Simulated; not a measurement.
**CH7GaSi: a spread of methods and bases**

How do the results and run time of CH7GaSi respond when the settings are drawn wide?

Computed with an electronic-structure code, Gaussian basis. Level: the settings change from run to run.

**1. The geometry**

The structure was relaxed beforehand with PBE0-D4 in a triple-zeta def2 set.

SMILES `C[SiH2][GaH2]`, 10 atoms, charge 0, spin multiplicity 1.

Atoms are counted from 1 here; the program's logs count them from 0.

Bond lengths: C1–Si2 1.880 Å, C1–H4 1.092 Å, C1–H5 1.092 Å, C1–H6 1.092 Å, Si2–Ga3 2.414 Å, Si2–H7 1.494 Å, Si2–H8 1.494 Å, Ga3–H9 1.577 Å, Ga3–H10 1.575 Å. Angles: Si2–C1–H4 111.0°, Si2–C1–H5 110.8°, Si2–C1–H6 110.8°, H4–C1–H5 108.2°, H4–C1–H6 108.2°, H5–C1–H6 107.8°, C1–Si2–Ga3 114.4°, C1–Si2–H7 109.6°, C1–Si2–H8 109.6°, Ga3–Si2–H7 108.4°, Ga3–Si2–H8 108.4°, H7–Si2–H8 106.1°, Si2–Ga3–H9 122.1°, Si2–Ga3–H10 120.8°, H9–Ga3–H10 117.1°.

Geometry (Å):

```csv
atom,x (Å),y (Å),z (Å)
C1,-1.38277,0.62371,-0.57179
Si2,0.04906,-0.59180,-0.49208
Ga3,1.65903,-0.12645,1.24536
H4,-2.07424,0.36087,-1.37544
H5,-1.02034,1.63818,-0.75193
H6,-1.93885,0.62961,0.36825
H7,0.76277,-0.61064,-1.80469
H8,-0.47945,-1.97446,-0.28807
H9,1.50482,1.10024,2.22451
H10,2.91998,-1.04926,1.44586
```

**2. r2SCAN/pcseg-2**

This run has charge -1, multiplicity 2, a grid of angular degree 11, high accuracy.

File in.yaml:

```yaml
crystal:
  periodic: [false, false, false]
  atoms:
    - {symbol: C, position_ang: [-1.382770, 0.623708, -0.571789]}
    - {symbol: Si, position_ang: [0.049058, -0.591804, -0.492077]}
    - {symbol: Ga, position_ang: [1.659033, -0.126454, 1.245362]}
    - {symbol: H, position_ang: [-2.074240, 0.360866, -1.375441]}
    - {symbol: H, position_ang: [-1.020341, 1.638176, -0.751930]}
    - {symbol: H, position_ang: [-1.938855, 0.629612, 0.368255]}
    - {symbol: H, position_ang: [0.762773, -0.610640, -1.804693]}
    - {symbol: H, position_ang: [-0.479453, -1.974458, -0.288069]}
    - {symbol: H, position_ang: [1.504815, 1.100241, 2.224506]}
    - {symbol: H, position_ang: [2.919981, -1.049257, 1.445864]}
basis:
  gaussian: {orbitals: pcseg-2, final_grid: {core_spheres: 5, valence_spheres: 4, degree: 11}}
total_charge: -1
magnetization: {spin_polarized: true, initial_magnetization: 1}
hamiltonian: {xc: {name: r2SCAN}}
accuracy: high
output: {forces: true}
```

Launch:

```console
$ dft run in.yaml --threads 2 --pin off --events-out ev --progress --plain --max-ram 4352MiB
```

Output, cut to the lines that bear on the results:

```text
Functional definition: r2SCAN
  name "r2SCAN"
  cite "Furness, Kaplan, Ning, Perdew & Sun, J. Phys. Chem. Lett. 11, 8208 (2020) doi:10.1021/acs.jpclett.0c02405"
  cite "Furness, Kaplan, Ning, Perdew & Sun, J. Phys. Chem. Lett. 11, 9248 (2020) doi:10.1021/acs.jpclett.0c03077"
  parent r2scan
[...]
3664 factors; integrals over basis functions are off by at most 2.1e-8 eV
[...]
mean field -61407.05342439 eV, -2256.6675901506 hartree, gradient 9.4e-8 eV, S^2 0.756561; 0 other end points of the search recorded, 0 dependent functions left out
[...]
reference -61407.05343101 eV, -2256.6675903940 hartree; 30, 29 occupied and 175, 176 virtual orbitals, 3664 factors
Total energy: -61407.05343101 eV, -2256.6675903940 hartree
Atom 0 at    -1.382770     0.623708    -0.571789 Å, force    -0.370198     0.094718    -0.217938 eV/Å
Atom 1 at     0.049058    -0.591804    -0.492077 Å, force     1.205652     0.162383     1.133492 eV/Å
Atom 2 at     1.659033    -0.126454     1.245362 Å, force    -0.285571     0.110463    -0.134902 eV/Å
Atom 3 at    -2.074240     0.360866    -1.375441 Å, force    -0.080338     0.041762    -0.027796 eV/Å
Atom 4 at    -1.020341     1.638176    -0.751930 Å, force     0.063165    -0.066441     0.003628 eV/Å
Atom 5 at    -1.938855     0.629612     0.368255 Å, force     0.070971    -0.057851    -0.005889 eV/Å
Atom 6 at     0.762773    -0.610640    -1.804693 Å, force    -0.283406    -0.087300    -0.388908 eV/Å
Atom 7 at    -0.479453    -1.974458    -0.288069 Å, force    -0.335831    -0.144212    -0.326294 eV/Å
Atom 8 at     1.504815     1.100241     2.224506 Å, force    -0.024922     0.016062    -0.005801 eV/Å
Atom 9 at     2.919981    -1.049257     1.445864 Å, force     0.040477    -0.069583    -0.029590 eV/Å
Dipole moment:    -0.672293     0.110551    -0.451207 e Å
```

Wall time 21 s (2 threads of Arm Neoverse V1, shared host); peak memory 0.95 GiB.

Largest force 1.663 eV/Å, ⟨S²⟩ 0.757.

**3. SVWN5/def2-SVP**

Options: unrestricted orbitals, coordinates scaled by 1.25, density fitting with cc-pVTZ-jkfit, high accuracy.

File in.yaml:

```yaml
crystal:
  periodic: [false, false, false]
  atoms:
    - {symbol: C, position_ang: [-1.728462, 0.779635, -0.714736]}
    - {symbol: Si, position_ang: [0.061322, -0.739755, -0.615096]}
    - {symbol: Ga, position_ang: [2.073791, -0.158068, 1.556703]}
    - {symbol: H, position_ang: [-2.592801, 0.451083, -1.719301]}
    - {symbol: H, position_ang: [-1.275427, 2.047720, -0.939912]}
    - {symbol: H, position_ang: [-2.423569, 0.787015, 0.460319]}
    - {symbol: H, position_ang: [0.953466, -0.763300, -2.255867]}
    - {symbol: H, position_ang: [-0.599317, -2.468072, -0.360086]}
    - {symbol: H, position_ang: [1.881019, 1.375301, 2.780633]}
    - {symbol: H, position_ang: [3.649976, -1.311572, 1.807331]}
basis:
  gaussian: {orbitals: def2-SVP, fitting: {mean_field: cc-pVTZ-jkfit}}
magnetization: {spin_polarized: true, initial_magnetization: 0}
hamiltonian: {xc: {name: SVWN5}}
accuracy: high
```

Same command.

Output:

```text
Functional definition: SVWN5
  name "SVWN5"
  cite "Dirac, Proc. Camb. Phil. Soc. 26, 376 (1930) doi:10.1017/S0305004100016108"
  cite "Slater, Phys. Rev. 81, 385 (1951) doi:10.1103/PhysRev.81.385"
  cite "Vosko, Wilk & Nusair, Can. J. Phys. 58, 1200 (1980) doi:10.1139/p80-159"
  exchange = slater_x
  correlation = vwn5_c
617 factors; integrals over basis functions are off by at most 1.5e-1 eV
mean field evaluation 1: about -61258.2634 eV, gradient 3.7e1 eV
mean field evaluation 2: about -61230.8574 eV, gradient 6.8e1 eV
mean field evaluation 4: about -61264.0090 eV, gradient 8.3e0 eV
mean field evaluation 8: about -61264.6095 eV, gradient 2.7e-1 eV
mean field evaluation 16: about -61264.6102 eV, gradient 1.8e-5 eV
mean field -61264.61018881 eV, -2251.4328977946 hartree, gradient 5.4e-8 eV, S^2 0.000000; 0 other end points of the search recorded, 0 dependent functions left out
reference -61264.61019340 eV, -2251.4328979632 hartree; 29, 29 occupied and 70, 70 virtual orbitals, 617 factors
Total energy: -61264.61019340 eV, -2251.4328979632 hartree
```

Run time: 2.6 s. Hardware: 2 threads of Arm Neoverse V1, shared host.

⟨S²⟩ 0.000.

**4. r2SCAN/aug-cc-pVTZ**

This run has multiplicity 3, D4 dispersion.

File in.yaml:

```yaml
crystal:
  periodic: [false, false, false]
  atoms:
    - {symbol: C, position_ang: [-1.382770, 0.623708, -0.571789]}
    - {symbol: Si, position_ang: [0.049058, -0.591804, -0.492077]}
    - {symbol: Ga, position_ang: [1.659033, -0.126454, 1.245362]}
    - {symbol: H, position_ang: [-2.074240, 0.360866, -1.375441]}
    - {symbol: H, position_ang: [-1.020341, 1.638176, -0.751930]}
    - {symbol: H, position_ang: [-1.938855, 0.629612, 0.368255]}
    - {symbol: H, position_ang: [0.762773, -0.610640, -1.804693]}
    - {symbol: H, position_ang: [-0.479453, -1.974458, -0.288069]}
    - {symbol: H, position_ang: [1.504815, 1.100241, 2.224506]}
    - {symbol: H, position_ang: [2.919981, -1.049257, 1.445864]}
basis:
  gaussian: {orbitals: aug-cc-pVTZ}
magnetization: {spin_polarized: true, initial_magnetization: 2}
hamiltonian: {xc: {name: r2SCAN}, dispersion: d4}
```

Same command.

Output, cut to the lines that bear on the results:

```text
Functional definition: r2SCAN
  name "r2SCAN"
  cite "Furness, Kaplan, Ning, Perdew & Sun, J. Phys. Chem. Lett. 11, 8208 (2020) doi:10.1021/acs.jpclett.0c02405"
  cite "Furness, Kaplan, Ning, Perdew & Sun, J. Phys. Chem. Lett. 11, 9248 (2020) doi:10.1021/acs.jpclett.0c03077"
  parent r2scan
[...]
1416 factors; their error is unknown
[...]
mean field -61403.23527223 eV, -2256.5272756466 hartree, gradient 1.5e-5 eV, S^2 2.006826; 3 other end points of the search recorded, 0 dependent functions left out
reference -61403.23530633 eV, -2256.5272768999 hartree; 30, 28 occupied and 286, 288 virtual orbitals, 1416 factors
Total energy: -61403.28053131 eV, -2256.5289388871 hartree
```

It took 46 s on 2 threads of Arm Neoverse V1, shared host; peak memory 0.65 GiB.

⟨S²⟩ 2.007.

**5. HSE06/aug-pcseg-2**

Set apart from the defaults: charge +1, multiplicity 2, D4 dispersion.

in.yaml: that of step 4 with these lines changed.

```diff
@@ -14,4 +14,6 @@
 basis:
-  gaussian: {orbitals: aug-cc-pVTZ}
-magnetization: {spin_polarized: true, initial_magnetization: 2}
-hamiltonian: {xc: {name: r2SCAN}, dispersion: d4}
+  gaussian: {orbitals: aug-pcseg-2}
+total_charge: 1
+magnetization: {spin_polarized: true, initial_magnetization: 1}
+hamiltonian: {xc: {name: HSE06}, dispersion: d4}
+output: {forces: true}
```

Same command.

Output:

```text
Functional definition: HSE06
  name "HSE06"
  cite "Heyd, Scuseria & Ernzerhof, J. Chem. Phys. 118, 8207 (2003) doi:10.1063/1.1564060"
  cite "Krukau, Vydrov, Izmaylov & Scuseria, J. Chem. Phys. 125, 224106 (2006) doi:10.1063/1.2404663"
  cite "Heyd & Scuseria, J. Chem. Phys. 120, 7274 (2004) doi:10.1063/1.1668634"
  cite "Ernzerhof & Perdew, J. Chem. Phys. 109, 3313 (1998) doi:10.1063/1.476928"
  cite "Perdew, Burke & Ernzerhof, Phys. Rev. Lett. 77, 3865 (1996) doi:10.1103/PhysRevLett.77.3865"
  parent pbe
  parameter a = 0.25
  parameter omega = 0.11/bohr
  # The whole range is PBE's own exchange, as in plane waves. The composition of these papers is wPBEh.
  exchange = pbe_x - a*pbe_x_sr(omega) + a*exact_x_sr(omega)
  correlation = pbe_c
1451 factors; their error is unknown
198 factors; integrals over basis functions are off by at most 3.5e-6 eV
mean field evaluation 1: about -61371.1226 eV, gradient 5.4e1 eV
mean field evaluation 2: about -61275.7108 eV, gradient 1.0e2 eV
mean field evaluation 4: about -61385.5456 eV, gradient 1.3e1 eV
mean field evaluation 8: about -61386.8747 eV, gradient 2.6e-1 eV
mean field evaluation 16: about -61387.0927 eV, gradient 3.8e-3 eV
mean field -61387.09265235 eV, -2255.9340453081 hartree, gradient 4.9e-5 eV, S^2 0.754198; 2 other end points of the search recorded, 0 dependent functions left out
the calculation of the forces begins
reference -61387.09270742 eV, -2255.9340473318 hartree; 29, 28 occupied and 287, 288 virtual orbitals, 1451 factors
Total energy: -61387.21920705 eV, -2255.9386961075 hartree
Atom 0 at    -1.382770     0.623708    -0.571789 Å, force     0.744034     0.483740     1.045337 eV/Å
Atom 1 at     0.049058    -0.591804    -0.492077 Å, force    -2.682012    -0.481283    -2.630599 eV/Å
Atom 2 at     1.659033    -0.126454     1.245362 Å, force     1.789159     0.498860     1.914165 eV/Å
Atom 3 at    -2.074240     0.360866    -1.375441 Å, force     0.169470    -0.394959    -0.216855 eV/Å
Atom 4 at    -1.020341     1.638176    -0.751930 Å, force    -0.080115     0.004017    -0.047521 eV/Å
Atom 5 at    -1.938855     0.629612     0.368255 Å, force    -0.070129     0.014532    -0.059090 eV/Å
Atom 6 at     0.762773    -0.610640    -1.804693 Å, force     0.607336     0.165050     0.413212 eV/Å
Atom 7 at    -0.479453    -1.974458    -0.288069 Å, force     0.453573    -0.004079     0.601045 eV/Å
Atom 8 at     1.504815     1.100241     2.224506 Å, force    -0.612022     0.077124    -0.431356 eV/Å
Atom 9 at     2.919981    -1.049257     1.445864 Å, force    -0.319295    -0.363003    -0.588337 eV/Å
Dipole moment:    -0.169698     0.008256    -0.131549 e Å
```

Run time: 38 s. Hardware: 2 threads of Arm Neoverse V1, shared host; peak memory 0.97 GiB.

Largest force 3.787 eV/Å, ⟨S²⟩ 0.754.

**6. revPBE/def2-TZVP**

This run has finite nuclei, high accuracy.

in.yaml: that of step 5 with these lines changed.

```diff
@@ -14,6 +14,4 @@
 basis:
-  gaussian: {orbitals: aug-pcseg-2}
-total_charge: 1
-magnetization: {spin_polarized: true, initial_magnetization: 1}
-hamiltonian: {xc: {name: HSE06}, dispersion: d4}
-output: {forces: true}
+  gaussian: {orbitals: def2-TZVP, nuclear_model: gaussian}
+hamiltonian: {xc: {name: revPBE}}
+accuracy: high
```

Launched as before.

Output:

```text
Functional definition: revPBE
  name "revPBE"
  cite "Zhang & Yang, Phys. Rev. Lett. 80, 890 (1998) doi:10.1103/PhysRevLett.80.890"
  cite "Perdew, Burke & Ernzerhof, Phys. Rev. Lett. 77, 3865 (1996) doi:10.1103/PhysRevLett.77.3865"
  parameter kappa = 1.245
  parameter beta = 0.06672455060314922
  exchange = pbe_x(kappa = kappa, mu = beta*pi^2/3)
  correlation = pbe_c(beta = beta)
2884 factors; integrals over basis functions are off by at most 5.3e-9 eV
mean field evaluation 1: about -61391.6914 eV, gradient 6.8e1 eV
mean field evaluation 2: about -61340.1956 eV, gradient 1.2e2 eV
mean field evaluation 4: about -61400.9107 eV, gradient 9.2e0 eV
mean field evaluation 8: about -61401.1305 eV, gradient 4.7e-1 eV
mean field evaluation 16: about -61401.1308 eV, gradient 8.9e-5 eV
mean field -61401.13084386 eV, -2256.4499393307 hartree, gradient 4.3e-8 eV, S^2 0.000000; 0 other end points of the search recorded, 0 dependent functions left out
reference -61401.13084934 eV, -2256.4499395318 hartree; 29, 29 occupied and 129, 129 virtual orbitals, 2884 factors
Total energy: -61401.13084934 eV, -2256.4499395318 hartree
```

Wall time 9.5 s (2 threads of Arm Neoverse V1, shared host); peak memory 0.55 GiB.

(Part 1 of 2 ends here.)
